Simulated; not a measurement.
# CH₆ClGaSi: single points with varied inputs

How do the results and run time of CH₆ClGaSi respond when the settings are drawn wide?

Program: an electronic-structure code, Gaussian basis. Level of theory: the settings change from run to run. These are calculated values, not measurements.

## 1. The molecule

The structure was relaxed beforehand with PBE0-D4 in a triple-zeta def2 set.

SMILES `ClC[SiH2][GaH2]`, 10 atoms, charge 0, spin multiplicity 1.

Atoms are counted from 1 here; the program's logs count them from 0.

Bond lengths: Cl1–C2 1.812 Å, C2–Si3 1.914 Å, C2–H5 1.089 Å, C2–H6 1.089 Å, Si3–Ga4 2.414 Å, Si3–H7 1.491 Å, Si3–H8 1.490 Å, Ga4–H9 1.569 Å, Ga4–H10 1.572 Å. Angles: Cl1–C2–Si3 104.9°, Cl1–C2–H5 106.4°, Cl1–C2–H6 105.9°, Si3–C2–H5 116.6°, Si3–C2–H6 112.9°, H5–C2–H6 109.3°, C2–Si3–Ga4 93.6°, C2–Si3–H7 108.4°, C2–Si3–H8 107.4°, Ga4–Si3–H7 121.9°, Ga4–Si3–H8 116.2°, H7–Si3–H8 107.3°, Si3–Ga4–H9 121.8°, Si3–Ga4–H10 118.1°, H9–Ga4–H10 120.0°.

## 2. r2SCAN0/6-31G

Options: the search for lower states set to light.

File in.yaml:

```yaml
crystal:
  periodic: [false, false, false]
  atoms:
    - {symbol: Cl, position_ang: [0.438799, 0.730817, 1.736632]}
    - {symbol: C, position_ang: [0.922235, -0.734563, 0.786276]}
    - {symbol: Si, position_ang: [-0.339945, -0.828099, -0.649694]}
    - {symbol: Ga, position_ang: [-0.827306, 1.535156, -0.576073]}
    - {symbol: H, position_ang: [0.925394, -1.568150, 1.486534]}
    - {symbol: H, position_ang: [1.939488, -0.546840, 0.444971]}
    - {symbol: H, position_ang: [0.328238, -1.459843, -1.823698]}
    - {symbol: H, position_ang: [-1.437296, -1.740389, -0.220173]}
    - {symbol: H, position_ang: [-2.205047, 2.078624, -0.057781]}
    - {symbol: H, position_ang: [0.255440, 2.533288, -1.126994]}
basis:
  gaussian: {orbitals: 6-31G}
hamiltonian: {xc: {name: r2SCAN0}}
scf: {lower_state_search: light}
output: {forces: true}
```

On the command line:

```sh
$ dft run in.yaml --threads 4 --pin off --events-out ev --progress --plain --max-ram 10444MiB
```

Output, shortened:

```text
Functional definition: r2SCAN0
  name "r2SCAN0"
  cite "Bursch, Neugebauer, Ehlert & Grimme, J. Chem. Phys. 156, 134105 (2022) doi:10.1063/5.0086040"
  cite "Furness, Kaplan, Ning, Perdew & Sun, J. Phys. Chem. Lett. 11, 8208 (2020) doi:10.1021/acs.jpclett.0c02405"
  cite "Furness, Kaplan, Ning, Perdew & Sun, J. Phys. Chem. Lett. 11, 9248 (2020) doi:10.1021/acs.jpclett.0c03077"
  parent r2scan
[...]
850 factors; integrals over basis functions are off by at most 5.7e-4 eV
[...]
mean field -73897.15849839 eV, -2715.6704855227 hartree, gradient 7.3e-5 eV, S^2 0.000000; 0 other end points of the search recorded, 0 dependent functions left out
[...]
reference -73897.15851121 eV, -2715.6704859941 hartree; 37, 37 occupied and 39, 39 virtual orbitals, 850 factors
Total energy: -73897.15851121 eV, -2715.6704859941 hartree
Atom 0 at     0.438799     0.730817     1.736632 Å, force    -0.312797     1.399122     1.141765 eV/Å
Atom 1 at     0.922235    -0.734563     0.786276 Å, force     0.767051    -1.185118    -0.377848 eV/Å
Atom 2 at    -0.339945    -0.828099    -0.649694 Å, force    -0.231962    -0.072717    -0.446102 eV/Å
Atom 3 at    -0.827306     1.535156    -0.576073 Å, force    -0.108631     0.289908    -0.050469 eV/Å
Atom 4 at     0.925394    -1.568150     1.486534 Å, force    -0.000905     0.031934    -0.129210 eV/Å
Atom 5 at     1.939488    -0.546840     0.444971 Å, force    -0.082080    -0.092364    -0.014803 eV/Å
Atom 6 at     0.328238    -1.459843    -1.823698 Å, force     0.081691    -0.068403    -0.156765 eV/Å
Atom 7 at    -1.437296    -1.740389    -0.220173 Å, force    -0.142407    -0.112200     0.068190 eV/Å
Atom 8 at    -2.205047     2.078624    -0.057781 Å, force     0.115789    -0.075235    -0.068410 eV/Å
Atom 9 at     0.255440     2.533288    -1.126994 Å, force    -0.085751    -0.114927     0.033653 eV/Å
Dipole moment:     0.204032    -0.364813    -0.085565 e Å
```

Run time: 1.3 s. Hardware: 4 threads of Intel Xeon 6975P-C, shared host.

Largest force 1.833 eV/Å, dipole 2.05 D.

## 3. BLYP/cc-pVDZ

Options: unrestricted orbitals, D3(BJ) dispersion.

in.yaml: that of step 2 with these lines changed.

```diff
@@ -14,5 +14,5 @@
 basis:
-  gaussian: {orbitals: 6-31G}
-hamiltonian: {xc: {name: r2SCAN0}}
-scf: {lower_state_search: light}
+  gaussian: {orbitals: cc-pVDZ}
+magnetization: {spin_polarized: true, initial_magnetization: 0}
+hamiltonian: {xc: {name: BLYP}, dispersion: d3bj}
 output: {forces: true}
```

Same command.

Output, shortened:

```text
Functional definition: BLYP
  name "BLYP"
  cite "Becke, Phys. Rev. A 38, 3098 (1988) doi:10.1103/PhysRevA.38.3098"
  cite "Lee, Yang & Parr, Phys. Rev. B 37, 785 (1988) doi:10.1103/PhysRevB.37.785"
[...]
1408 factors; their error is unknown
[...]
mean field -73912.26356753 eV, -2716.2255865751 hartree, gradient 2.6e-5 eV, S^2 0.000000; 0 other end points of the search recorded, 0 dependent functions left out
[...]
reference -73912.26395700 eV, -2716.2256008878 hartree; 37, 37 occupied and 70, 70 virtual orbitals, 1408 factors
Total energy: -73912.83180234 eV, -2716.2464688193 hartree
Atom 0 at     0.438799     0.730817     1.736632 Å, force    -0.149347     0.830735     0.802098 eV/Å
Atom 1 at     0.922235    -0.734563     0.786276 Å, force     0.059179    -0.410490    -0.317526 eV/Å
Atom 2 at    -0.339945    -0.828099    -0.649694 Å, force    -0.226174    -0.041298    -0.359402 eV/Å
Atom 3 at    -0.827306     1.535156    -0.576073 Å, force    -0.094495     0.096457    -0.146067 eV/Å
Atom 4 at     0.925394    -1.568150     1.486534 Å, force     0.016730    -0.445722     0.357021 eV/Å
Atom 5 at     1.939488    -0.546840     0.444971 Å, force     0.523074     0.071652    -0.181013 eV/Å
Atom 6 at     0.328238    -1.459843    -1.823698 Å, force     0.149002    -0.139092    -0.251880 eV/Å
Atom 7 at    -1.437296    -1.740389    -0.220173 Å, force    -0.230582    -0.188927     0.098960 eV/Å
Atom 8 at    -2.205047     2.078624    -0.057781 Å, force    -0.189469     0.082611     0.073139 eV/Å
Atom 9 at     0.255440     2.533288    -1.126994 Å, force     0.142083     0.144074    -0.075332 eV/Å
Dipole moment:     0.224963    -0.312497     0.052602 e Å
```

It took 1.1 s on 4 threads of Intel Xeon 6975P-C, shared host.

Largest force 1.164 eV/Å, dipole 1.87 D, ⟨S²⟩ 0.000.

## 4. SVWN5/def2-mTZVPP

in.yaml: that of step 3 with these lines changed.

```diff
@@ -14,5 +14,3 @@
 basis:
-  gaussian: {orbitals: cc-pVDZ}
-magnetization: {spin_polarized: true, initial_magnetization: 0}
-hamiltonian: {xc: {name: BLYP}, dispersion: d3bj}
-output: {forces: true}
+  gaussian: {orbitals: def2-mTZVPP}
+hamiltonian: {xc: {name: SVWN5}}
```

Same command.

Output:

```text
Functional definition: SVWN5
  name "SVWN5"
  cite "Dirac, Proc. Camb. Phil. Soc. 26, 376 (1930) doi:10.1017/S0305004100016108"
  cite "Slater, Phys. Rev. 81, 385 (1951) doi:10.1103/PhysRev.81.385"
  cite "Vosko, Wilk & Nusair, Can. J. Phys. 58, 1200 (1980) doi:10.1139/p80-159"
  exchange = slater_x
  correlation = vwn5_c
1413 factors; their error is unknown
mean field evaluation 1: about -73741.0460 eV, gradient 6.4e1 eV
mean field evaluation 2: about -73722.8697 eV, gradient 1.0e2 eV
mean field evaluation 4: about -73748.5243 eV, gradient 6.5e0 eV
mean field evaluation 8: about -73748.6073 eV, gradient 1.1e-1 eV
mean field evaluation 16: about -73748.5787 eV, gradient 2.2e-4 eV
mean field -73748.57872468 eV, -2710.2102795498 hartree, gradient 8.1e-5 eV, S^2 0.000000; 0 other end points of the search recorded, 0 dependent functions left out
reference -73748.57877066 eV, -2710.2102812398 hartree; 37, 37 occupied and 102, 102 virtual orbitals, 1413 factors
Total energy: -73748.57877066 eV, -2710.2102812398 hartree
```

Run time: 0.4 s. Hardware: 4 threads of Intel Xeon 6975P-C, shared host.

## 5. B97/cc-pVDZ

Options: charge -1, multiplicity 2, relativity set to scalar.

in.yaml: that of step 4 with these lines changed.

```diff
@@ -14,3 +14,6 @@
 basis:
-  gaussian: {orbitals: def2-mTZVPP}
-hamiltonian: {xc: {name: SVWN5}}
+  gaussian: {orbitals: cc-pVDZ}
+total_charge: -1
+magnetization: {spin_polarized: true, initial_magnetization: 1}
+hamiltonian: {xc: {name: B97}, pseudopotentials: {relativity: scalar}}
+output: {forces: true}
```

Same command.

Output, shortened:

```text
Functional definition: B97
  name "B97"
  cite "Becke, J. Chem. Phys. 107, 8554 (1997) doi:10.1063/1.475007"
[...]
      + integral(e_c_pw_opposite_spin*poly(b97_u_opposite, cos0, cos1, cos2))
1089 factors; integrals over basis functions are off by at most 1.0e-3 eV
[...]
mean field -74363.73438997 eV, -2732.8168332820 hartree, gradient 1.8e-5 eV, S^2 0.751956; 3 other end points of the search recorded, 0 dependent functions left out
[...]
reference -74363.73442523 eV, -2732.8168345776 hartree; 38, 37 occupied and 69, 70 virtual orbitals, 1089 factors
Total energy: -74363.73442523 eV, -2732.8168345776 hartree
Relativity: scalar
Atom 0 at     0.438799     0.730817     1.736632 Å, force     0.736611    -0.223024     1.599179 eV/Å
Atom 1 at     0.922235    -0.734563     0.786276 Å, force     0.187341    -0.313026     0.250244 eV/Å
Atom 2 at    -0.339945    -0.828099    -0.649694 Å, force    -0.823943     1.458642    -0.627494 eV/Å
Atom 3 at    -0.827306     1.535156    -0.576073 Å, force    -0.830659    -0.011721    -1.564539 eV/Å
Atom 4 at     0.925394    -1.568150     1.486534 Å, force     0.102960    -0.357883     0.442137 eV/Å
Atom 5 at     1.939488    -0.546840     0.444971 Å, force     0.440478     0.074650    -0.146168 eV/Å
Atom 6 at     0.328238    -1.459843    -1.823698 Å, force     0.342894    -0.394172    -0.152883 eV/Å
Atom 7 at    -1.437296    -1.740389    -0.220173 Å, force    -0.168615    -0.393547     0.129908 eV/Å
Atom 8 at    -2.205047     2.078624    -0.057781 Å, force    -0.132643     0.051450     0.122705 eV/Å
Atom 9 at     0.255440     2.533288    -1.126994 Å, force     0.145575     0.108631    -0.053088 eV/Å
Dipole moment:     0.617002    -0.579751     0.673971 e Å
```

It took 5.5 s on 4 threads of Intel Xeon 6975P-C, shared host; peak memory 0.51 GiB.

Largest force 1.789 eV/Å, ⟨S²⟩ 0.752.

## 6. B3LYP5/aug-cc-pVDZ

Set apart from the defaults: density fitting with def2-universal-jkfit, the search for lower states set to off.

in.yaml: that of step 5 with these lines changed.

```diff
@@ -14,6 +14,5 @@
 basis:
-  gaussian: {orbitals: cc-pVDZ}
-total_charge: -1
-magnetization: {spin_polarized: true, initial_magnetization: 1}
-hamiltonian: {xc: {name: B97}, pseudopotentials: {relativity: scalar}}
+  gaussian: {orbitals: aug-cc-pVDZ, fitting: {mean_field: def2-universal-jkfit}}
+hamiltonian: {xc: {name: B3LYP5}}
+scf: {lower_state_search: off}
 output: {forces: true}
```

Same command.

Output, shortened:

```text
Functional definition: B3LYP5
  name "B3LYP5"
  cite "Stephens, Devlin, Chabalowski & Frisch, J. Phys. Chem. 98, 11623 (1994) doi:10.1021/j100096a001"
  cite "Becke, Phys. Rev. A 38, 3098 (1988) doi:10.1103/PhysRevA.38.3098"
  cite "Lee, Yang & Parr, Phys. Rev. B 37, 785 (1988) doi:10.1103/PhysRevB.37.785"
  cite "Vosko, Wilk & Nusair, Can. J. Phys. 58, 1200 (1980) doi:10.1139/p80-159"
[...]
705 factors; integrals over basis functions are off by at most 3.6e-1 eV
[...]
mean field -73906.66159161 eV, -2716.0197177572 hartree, gradient 2.3e-6 eV, S^2 0.000000; 0 other end points of the search recorded, 0 dependent functions left out
[...]
reference -73906.66195781 eV, -2716.0197312146 hartree; 37, 37 occupied and 130, 130 virtual orbitals, 705 factors
Total energy: -73906.66195781 eV, -2716.0197312146 hartree
[...]
Atom 1 at     0.922235    -0.734563     0.786276 Å, force     0.192260    -0.416580    -0.193467 eV/Å
Atom 2 at    -0.339945    -0.828099    -0.649694 Å, force    -0.189891    -0.094558    -0.276166 eV/Å
Atom 3 at    -0.827306     1.535156    -0.576073 Å, force    -0.122945     0.170089    -0.159514 eV/Å
Atom 4 at     0.925394    -1.568150     1.486534 Å, force     0.017276    -0.188883     0.162158 eV/Å
Atom 5 at     1.939488    -0.546840     0.444971 Å, force     0.233349     0.028795    -0.059644 eV/Å
Atom 6 at     0.328238    -1.459843    -1.823698 Å, force     0.072190    -0.064417    -0.123639 eV/Å
Atom 7 at    -1.437296    -1.740389    -0.220173 Å, force    -0.111624    -0.090391     0.040811 eV/Å
Atom 8 at    -2.205047     2.078624    -0.057781 Å, force    -0.058353     0.034515     0.017840 eV/Å
Atom 9 at     0.255440     2.533288    -1.126994 Å, force     0.037454     0.052059    -0.027592 eV/Å
Dipole moment:     0.211682    -0.331151     0.003933 e Å
Checks for a lower state left out: stability, starts, cluster_reference, orbital_swaps, neighbouring_geometries, increment
```

Run time: 1 s. Hardware: 4 threads of Intel Xeon 6975P-C, shared host.

Largest force 0.844 eV/Å, dipole 1.89 D.

(Continued in part 2 of 2.)
